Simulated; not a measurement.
**GaBN (doublet): geometry optimisation**

Where does this start of GaBN (doublet) end when it is relaxed?

Computed with an electronic-structure code, Gaussian basis. Level: UKS PBE0/def2-TZVP.

**1. Where the work starts**

3 atoms, charge 0, spin multiplicity 2.

Atoms are counted from 1 here; the program's logs count them from 0.

Bond lengths: B1–Ga2 2.008 Å, Ga2–N3 1.731 Å. Angles: B1–Ga2–N3 139.8°.

The start was built by rule and, where that kept it together, relaxed with GFN2-xTB. Sticks and bond lists go by distance. No spin-orbit coupling is included. 

**2. The run**

in.yaml

```yaml
crystal:
  periodic: [false, false, false]
  atoms:
    - {symbol: B, position_ang: [-1.923720, -0.474247, -0.004506]}
    - {symbol: Ga, position_ang: [-0.020897, 0.167499, 0.001386]}
    - {symbol: N, position_ang: [1.588834, -0.467738, -0.003419]}
basis:
  gaussian: {orbitals: def2-TZVP}
magnetization: {spin_polarized: true, initial_magnetization: 1}
hamiltonian: {xc: pbe0}
relax: {f_tol: 0.004, max_steps: 80}
```

Command:

```
dft run in.yaml --threads 1 --pin off --events-out ev --progress --plain --max-ram 2176MiB
```

Output, shortened:

```text
Functional definition: PBE0
  name "PBE0"
  cite "Adamo & Barone, J. Chem. Phys. 110, 6158 (1999) doi:10.1063/1.478522"
  cite "Perdew, Burke & Ernzerhof, Phys. Rev. Lett. 77, 3865 (1996) doi:10.1103/PhysRevLett.77.3865"
  parent pbe
[...]
737 factors; their error is unknown
[...]
mean field -54527.39615300 eV, -2003.8448486260 hartree, gradient 1.2e-5 eV, S^2 2.091007; 15 other end points of the search recorded, 0 dependent functions left out
[...]
reference -54527.39617930 eV, -2003.8448495925 hartree; 22, 21 occupied and 88, 89 virtual orbitals, 737 factors
relax step   1: F+E_penalty+E_count = -54527.39615300 eV  Δ(F+E_penalty+E_count) = +0.000e0 eV  max|allowed force component| = 2.645e0 eV/Å  Δτ_max = 0.0000 Å  (917 SCF iters, accepted)
[...]
relax step   5: F+E_penalty+E_count = -54527.74504907 eV  Δ(F+E_penalty+E_count) = -1.621e-4 eV  max|allowed force component| = 1.417e-2 eV/Å  Δτ_max = 0.0033 Å  (109 SCF iters, accepted)
[...]
relax step   6: F+E_penalty+E_count = -54527.74505508 eV  Δ(F+E_penalty+E_count) = -6.015e-6 eV  max|allowed force component| = 2.696e-3 eV/Å  Δτ_max = 0.0007 Å  (81 SCF iters, accepted)
737 factors; their error is unknown
[...]
mean field -54527.74505508 eV, -2003.8576705411 hartree, gradient 1.1e-5 eV, S^2 2.273949; 7 other end points of the search recorded, 0 dependent functions left out
[...]
reference -54527.74508153 eV, -2003.8576715132 hartree; 22, 21 occupied and 88, 89 virtual orbitals, 737 factors
Total energy: -54527.74508153 eV, -2003.8576715132 hartree
Atom 0 at    -1.995988    -0.266150    -0.002798 Å, force    -0.002696    -0.000021    -0.000001 eV/Å
Atom 1 at    -0.082175    -0.257991    -0.002168 Å, force     0.001652     0.000025     0.000001 eV/Å
Atom 2 at     1.722380    -0.250345    -0.001573 Å, force     0.001044    -0.000004     0.000000 eV/Å
Dipole moment:    -0.316847    -0.001336    -0.000104 e Å
```

Wall time 2.9 min (1 thread of Intel Xeon 6975P-C, shared host); peak memory 0.37 GiB.

Step by step:

| step | energy from step 1 (eV) | largest force component (eV/Å) |
| --- | --- | --- |
| 1 | 0.0000 | 2.6451 |
| 2 | -0.1809 | 1.2861 |
| 3 | -0.3165 | 0.6510 |
| 4 | -0.3487 | 0.0813 |
| 5 | -0.3489 | 0.0142 |
| 6 | -0.3489 | 0.0027 |

Distances of close pairs at the start and the end, largest changes first:

| bond | before (Å) | after (Å) | change (Å) |
| --- | --- | --- | --- |
| B1–Ga2 | 2.008 | 1.914 | -0.094 |
| Ga2–N3 | 1.731 | 1.805 | +0.074 |

Mulliken charges at the end point, from the report:

| atom | value (e) |
| --- | --- |
| B1 | 0.35 |
| Ga2 | -0.07 |
| N3 | -0.28 |

At the end: Bond lengths: B1–Ga2 1.914 Å, Ga2–N3 1.805 Å. Angles: B1–Ga2–N3 180.0°.

**3. Results**

| quantity | value |
| --- | --- |
| steps | 6 |
| energy gained | 0.349 eV |
| shift from the start (rms) | 0.315 Å |
| total energy | -54527.7451 eV |
| dipole moment | 1.52 D |
| ⟨S²⟩ | 2.274 |

**Reading.** The bonds of the start are those of the end. B1–Ga2 went from 2.008 to 1.914 Å. The determinant is spin-contaminated (excess 1.52). No vibrations were run, so this is a stationary point, not a proven minimum, and this spin need not be the ground state's.
